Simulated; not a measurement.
# Al4NF: what a guessed cell relaxes into

The task: take a trial cell of Al4NF to zero force and stress.

Method: DFT PBE, scalar-relativistic, plane waves, PAW.

1 further run of the same task is left out (it didn't finish).

## 1. The starting structure

It takes space group P-43m (No. 215, cubic). The conventional cell has a = 4.087 Å, b = 4.087 Å, c = 4.087 Å, α = 90.00°, β = 90.00°, γ = 90.00°. Around Al (site symmetry 3m) lie 1 N at 1.11 Å. N (site symmetry -43m) has 4 Al at 1.11 Å in its first shell of neighbours. F (site symmetry -43m) is surrounded by 4 Al at 2.43 Å.

Coordinates:

```xyz
6
Lattice="4.0873 0.0000 0.0000 0.0000 4.0873 0.0000 0.0000 0.0000 4.0873" Properties=species:S:1:pos:R:3 pbc="T T T"
Al    0.6406    0.6406    3.4467
Al    0.6406    3.4467    0.6406
Al    3.4467    0.6406    0.6406
Al    3.4467    3.4467    3.4467
N     0.0000    0.0000    0.0000
F     2.0436    2.0436    2.0436
```

Recipe of the guess: species swapped into a database cell of H4NCl (P-43m, No. 215), with Al on the H sites and F on the Cl sites. The dimensions are guesses.

## 2. Probe: one point on a coarse mesh

File input.yaml:

```yaml
crystal:
  lattice:
    - [4.08729236, 0.0, 0.0]
    - [0.0, 4.08729236, 0.0]
    - [0.0, 0.0, 4.08729236]
  atoms:
    - { symbol: Al, position: [0.1567309, 0.1567309, 0.8432691] }
    - { symbol: Al, position: [0.1567309, 0.8432691, 0.1567309] }
    - { symbol: Al, position: [0.8432691, 0.1567309, 0.1567309] }
    - { symbol: Al, position: [0.8432691, 0.8432691, 0.8432691] }
    - { symbol: "N", position: [0.0, 0.0, 0.0] }
    - { symbol: F, position: [0.5, 0.5, 0.5] }
basis:
  ecutwfc: 420
kpoints:
  mp_grid: { grid: [4, 4, 4] }
hamiltonian:
  xc: pbe
scf:
  occupations: { method: gaussian, width: 0.1 }
  lower_state_search: "off"
output:
  forces: true
  stress: true
  eigenvalues: true
```

Run with:

```
$ dft run input.yaml --threads 1 --pin off --max-ram 2560MiB --backend cpu --events-out ev --progress --plain --runs-dir out
```

The program printed, cut to the lines that bear on the results:

```text
Warning: RAYON_NUM_THREADS=1 ignored (pool sized by the plan → 1); use --threads N
[...]
Pseudopotentials: kind: paw
Pseudopotential: Al, paw, valence charge 3, recommended cutoff 420 eV (normal), Al.paw
Pseudopotential: N, paw, valence charge 5, recommended cutoff 420 eV (normal), N.paw
Pseudopotential: F, paw, valence charge 7, recommended cutoff 420 eV (normal), F.paw
Functional definition: PBE
[...]
Crystal: 6 atoms, lattice volume = 68.282 Å³
Basis set: ecut = 420 eV, 1357 PW (Γ), exchange–correlation on 60×60×60 points (8 copies of the dense FFT grid, shifted against one another)
Bands: 18, of which v1, the nominal top of the filled ones, is band 12 counted from 1 (11 counted from 0)
Symmetry: 24 space group operations
[...]
--- Forces (eV/Å), atoms counted from 1 ---
  atom   1  Al    65.07300574    65.07300574   -65.07300574
  atom   2  Al    65.07300574   -65.07300574    65.07300574
  atom   3  Al   -65.07300574    65.07300574    65.07300574
  atom   4  Al   -65.07300574   -65.07300574   -65.07300574
  atom   5  N     -0.00000000     0.00000000    -0.00000000
  atom   6  F     -0.00000000     0.00000000    -0.00000000
[...]
--- Stress (GPa, compression-positive) ---
      369.937499       0.000000       0.000000
       -0.000000     369.937499       0.000000
        0.000000       0.000000     369.937499
  P = ⅓ Tr σ = 369.9375 GPa (3699.375 kbar)
--- Band table (eV; the first three rows and the last of 10) ---
  k-point 0: bands = ["-14.2960", "-13.2907", "-4.2672", "-4.2672", "-4.2672", "1.8190", "3.8466", "3.8466", "3.8466", "6.3159", "6.3159", "11.2170", "11.2170", "11.2170", "15.6435", "15.6435", "15.6435", "15.7917"]
[...]
```

Wall time 4.4 s (1 thread of Intel Xeon at 2.50GHz (Skylake/Cascade Lake), shared host); peak memory 0.32 GiB.

From the probe: pressure 369.9 GPa, largest force 112.71 eV/Å, gap on this mesh none (metal). A cheap, loose relaxation comes first.

## 3. Spin check on a coarse mesh

Edit input.yaml of step 2 so:

```diff
@@ -10,4 +10,4 @@
     - { symbol: Al, position: [0.8432691, 0.8432691, 0.8432691] }
-    - { symbol: "N", position: [0.0, 0.0, 0.0] }
-    - { symbol: F, position: [0.5, 0.5, 0.5] }
+    - { symbol: "N", position: [0.0, 0.0, 0.0], spin: 1.0 }
+    - { symbol: F, position: [0.5, 0.5, 0.5], spin: 1.0 }
 basis:
@@ -25 +25,4 @@
   eigenvalues: true
+  populations: true
+magnetization:
+  spin_polarized: true
```

Run with:

```
$ dft run input.yaml --threads 1 --pin off --max-ram 2560MiB --backend cpu --events-out ev --progress --plain --runs-dir out
```

The program printed, cut to the lines that bear on the results:

```text
[...]
SCF converged after 15 iterations
Magnetization: 0.0000 μB (12.0000 up, 12.0000 down)
Absolute magnetization: 0.0000 μB (∫|ρ↑−ρ↓|, with the PAW one-centre terms)
Spin contamination: 0.0000 ħ² per cell (⟨S²⟩ above its minimum at these occupations)
[...]
--- Löwdin populations: 6 sites ---
  site symbol       q [e]    m [muB]
     0     Al      2.3183     0.0000
     1     Al      2.3183     0.0000
     2     Al      2.3183     0.0000
     3     Al      2.3183     0.0000
     4      N      6.3189     0.0000
     5      F      7.4581     0.0000
  spilling = 0.039580 (of n_electrons = 24.000000)
```

Wall time 13 s (1 thread of Intel Xeon at 2.50GHz (Skylake/Cascade Lake), shared host); peak memory 0.34 GiB.

By site:

| atom | Löwdin electrons |
| --- | --- |
| Al1 | 2.32 |
| Al2 | 2.32 |
| Al3 | 2.32 |
| Al4 | 2.32 |
| N5 | 6.32 |
| F6 | 7.46 |

The Löwdin counts miss 0.95 of the 24 electrons, which the atomic orbitals do not span, so they are no charges.

The same cell is solved with trial moments on F and N. The largest site moment that stays is 0.00 μB and the cell's total 0.00 μB. The workflow keeps spin only above 0.25 μB on a site, so the next run goes without spin.

(Part 1 of 3 ends here.)
